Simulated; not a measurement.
# The series with 56 electrons, Ba to Md⁴⁵⁺

Aim: how levels and radii change as the nucleus grows at a fixed number of electrons, each ion in its NIST ground configuration.

Method: Dirac Kohn-Sham, PBE, spin-unpolarised, spherical densities, finite nucleus; open shells fill j = l - 1/2 first. Code: a radial shooting solver on a logarithmic mesh, Libxc functionals.

## (1) The system

```
electrons     : 56
ions          : Ba, Pr³⁺, Sm⁶⁺, Tb⁹⁺, Er¹²⁺, Lu¹⁵⁺, W¹⁸⁺, Ir²¹⁺, Hg²⁴⁺, Bi²⁷⁺, Rn³⁰⁺, Ac³³⁺, U³⁶⁺, Am³⁹⁺, Cf⁴²⁺, Md⁴⁵⁺
configuration : NIST ground configuration of each
```

## (2) Ba, [Xe] 6s2

Input:

```text
Z 56
configuration [Xe] 6s2
relativity Dirac
functional pbe,pbe
spin unpolarised
j_filling energy
nucleus finite rms 4.8378 fm
c 137.035999084
```

## (3) Pr³⁺, [Xe] 4f2

Input:

```text
Z 59
configuration [Xe] 4f2 6s0 5d0
relativity Dirac
functional pbe,pbe
spin unpolarised
j_filling energy
nucleus finite rms 4.8919 fm
c 137.035999084
```

## (4) Sm⁶⁺, [Kr] 4d10 4f4 5s2 5p4

Input:

```text
Z 62
configuration [Kr] 4d10 4f4 5s2 5p4 6s0 5d0
relativity Dirac
functional pbe,pbe
spin unpolarised
j_filling energy
nucleus finite rms 5.0819 fm
c 137.035999084
```

## (5) Tb⁹⁺, [Kr] 4d10 4f6 5s2 5p2

Input:

```text
Z 65
configuration [Kr] 4d10 4f6 5s2 5p2 6s0 5d0
relativity Dirac
functional pbe,pbe
spin unpolarised
j_filling energy
nucleus finite rms 5.06 fm
c 137.035999084
```

## (6) Er¹²⁺, [Kr] 4d10 4f8 5s2

Input:

```text
Z 68
configuration [Kr] 4d10 4f8 5s2 5p0 6s0
relativity Dirac
functional pbe,pbe
spin unpolarised
j_filling energy
nucleus finite rms 5.2516 fm
c 137.035999084
```

## (7) Lu¹⁵⁺, [Kr] 4d10 4f10

Input:

```text
Z 71
configuration [Kr] 4d10 4f10 5s0 5p0
relativity Dirac
functional pbe,pbe
spin unpolarised
j_filling energy
nucleus finite rms 5.37 fm
c 137.035999084
```

## (8) W¹⁸⁺, [Kr] 4d10 4f10

Input:

```text
Z 74
configuration [Kr] 4d10 4f10 5s0 5p0
relativity Dirac
functional pbe,pbe
spin unpolarised
j_filling energy
nucleus finite rms 5.3658 fm
c 137.035999084
```

## (9) Ir²¹⁺, [Kr] 4d10 4f10

Input:

```text
Z 77
configuration [Kr] 4d10 4f10 5s0 5p0
relativity Dirac
functional pbe,pbe
spin unpolarised
j_filling energy
nucleus finite rms 5.4032 fm
c 137.035999084
```

## (10) Hg²⁴⁺, [Kr] 4d10 4f10

Input:

```text
Z 80
configuration [Kr] 4d10 4f10 5s0 5p0
relativity Dirac
functional pbe,pbe
spin unpolarised
j_filling energy
nucleus finite rms 5.4648 fm
c 137.035999084
```

## (11) Bi²⁷⁺, [Kr] 4d10 4f10

Input:

```text
Z 83
configuration [Kr] 4d10 4f10 5s0 5p0
relativity Dirac
functional pbe,pbe
spin unpolarised
j_filling energy
nucleus finite rms 5.5211 fm
c 137.035999084
```

## (12) Rn³⁰⁺, [Kr] 4d10 4f10

Input:

```text
Z 86
configuration [Kr] 4d10 4f10 5s0 5p0
relativity Dirac
functional pbe,pbe
spin unpolarised
j_filling energy
nucleus finite rms 5.6915 fm
c 137.035999084
```

## (13) Ac³³⁺, [Kr] 4d10 4f10

Input:

```text
Z 89
configuration [Kr] 4d10 4f10 5s0 5p0
relativity Dirac
functional pbe,pbe
spin unpolarised
j_filling energy
nucleus finite rms 5.6697 fm
c 137.035999084
```

## (14) U³⁶⁺, [Kr] 4d10 4f10

Input:

```text
Z 92
configuration [Kr] 4d10 4f10 5s0 5p0
relativity Dirac
functional pbe,pbe
spin unpolarised
j_filling energy
nucleus finite rms 5.8571 fm
c 137.035999084
```

## (15) Am³⁹⁺, [Kr] 4d10 4f10

Input:

```text
Z 95
configuration [Kr] 4d10 4f10 5s0 5p0
relativity Dirac
functional pbe,pbe
spin unpolarised
j_filling energy
nucleus finite rms 5.9048 fm
c 137.035999084
```

## (16) Cf⁴²⁺, [Kr] 4d10 4f10

Input:

```text
Z 98
configuration [Kr] 4d10 4f10 5s0 5p0
relativity Dirac
functional pbe,pbe
spin unpolarised
j_filling energy
nucleus finite rms 5.8435 fm
c 137.035999084
```

## (17) Md⁴⁵⁺, [Kr] 4d10 4f10

Input:

```text
Z 101
configuration [Kr] 4d10 4f10 5s0 5p0
relativity Dirac
functional pbe,pbe
spin unpolarised
j_filling energy
nucleus finite rms 5.8921 fm
c 137.035999084
```

Before running it: what results should come out? Wanted: for each run, ion; E; ε(4d3/2); ε(4d5/2); ε(5s1/2, empty in some); ε(5p1/2, empty in some); ε(5p3/2, empty in some); <r>(4d5/2).

As calculated:

```
  ion  E (hartree)  ε(4d3/2) (eV)  ε(4d5/2) (eV)  ε(5s1/2, empty in some) (eV)  ε(5p1/2, empty in some) (eV)  ε(5p3/2, empty in some) (eV)  <r>(4d5/2) (bohr)
   Ba   -8138.9916        -91.126        -88.512                       -33.630                       -20.165                       -18.094             0.8047
 Pr³⁺   -9240.7665        -142.55        -138.90                       -65.484                       -49.153                       -46.026             0.7271
 Sm⁶⁺  -10425.1304        -216.26        -211.35                       -116.83                       -96.847                       -91.983             0.6660
 Tb⁹⁺  -11695.6318        -302.27        -295.83                       -177.99                       -154.21                       -147.08             0.6153
Er¹²⁺  -13054.0582        -401.88        -393.58                       -249.50                       -221.69                       -211.62             0.5717
Lu¹⁵⁺  -14501.3578        -515.51        -504.98                       -331.74                       -299.70                       -285.88             0.5339
 W¹⁸⁺  -16042.0538        -662.29        -648.76                       -432.47                       -395.48                       -376.36             0.4951
Ir²¹⁺  -17676.8206        -826.35        -809.21                       -545.50                       -503.43                       -477.70             0.4615
Hg²⁴⁺  -19408.6702        -1007.4        -985.94                       -670.93                       -623.64                       -589.80             0.4320
Bi²⁷⁺  -21241.0598        -1205.3        -1178.7                       -808.94                       -756.30                       -712.58             0.4061
Rn³⁰⁺  -23177.5909        -1420.0        -1387.5                       -959.81                       -901.68                       -846.05             0.3830
Ac³³⁺  -25223.4311        -1651.5        -1612.0                       -1123.9                       -1060.1                       -990.20             0.3625
 U³⁶⁺  -27382.3827        -1899.8        -1852.4                       -1301.6                       -1232.0                       -1145.1             0.3440
Am³⁹⁺  -29661.4443        -2165.0        -2108.5                       -1493.4                       -1417.9                       -1310.7             0.3273
Cf⁴²⁺  -32067.6419        -2447.3        -2380.4                       -1700.0                       -1618.4                       -1487.2             0.3121
Md⁴⁵⁺  -34607.1934        -2746.7        -2667.9                       -1921.8                       -1834.0                       -1674.5             0.2983
```

In words: Between Ba and Md⁴⁵⁺, 4d5/2 binds 30.1 times more strongly and its mean radius falls by a factor 2.70. The order of these tabulated levels, which need not hold every outer shell, does not change along the series.

Run times: 16 timed runs behind this took 0.17 to 0.21 s of wall time each (median 0.18 s), on one thread (processor not recorded).
